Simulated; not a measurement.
MnCo:

```xyz
2
Lattice="2.8536 0.0000 0.0000 0.0000 2.8536 0.0000 0.0000 0.0000 2.8536" Properties=species:S:1:pos:R:3 pbc="T T T"
Co    1.4268    1.4268    1.4268
Mn    0.0000    0.0000    0.0000
```

The cell comes from a database or a generator and needn't be the stable form of this composition.

Alike in all runs: program unnamed; functional PBE; potentials or basis built-in PAW; cutoff 420 eV (not typed: the program's choice for these potentials); k mesh 9 × 9 × 9; occupations fermi-dirac, width 0.05 eV.

Starts and where they ended:

```csv
start,free energy over the lowest (meV/atom),net moment (μB),site or absolute moments (μB),gap
no spin polarisation,455.2,-,-,none (metal or under the smearing width)
"collinear spin, ferromagnetic start of up to 5.5 μB",0.0,4.03,Co +1.24; Mn +2.76,none (metal or under the smearing width)
"collinear spin, ferrimagnetic start of up to 2 μB",0.0,4.03,Co +1.24; Mn +2.76,none (metal or under the smearing width)
"collinear spin, antiferromagnetic start of up to 4 μB",0.0,-4.03,Co -1.24; Mn -2.76,none (metal or under the smearing width)
"collinear spin, random start of up to 1.91 μB",0.0,-4.03,Co -1.24; Mn -2.76,none (metal or under the smearing width)
"collinear spin, ferromagnetic start of up to 4 μB",0.0,4.03,Co +1.24; Mn +2.76,none (metal or under the smearing width)
```

Allowing spin polarisation gains 455 meV/atom. A still lower state may exist.

Caveats: the starting moments weren't kept (some runs).

Cost: 6 timed runs behind this (PBE single point; inputs of 2 atoms) needed 0.76 to 2.8 s of wall time each (median 2.4 s), on 2 threads of Arm Neoverse V2. Launch command: `dft run input.yaml --threads 2 --pin off --max-ram 5632MiB --backend cpu --events-out ev --progress --plain --runs-dir out`. The hosts were shared, so the times are rough. The program was a development build.
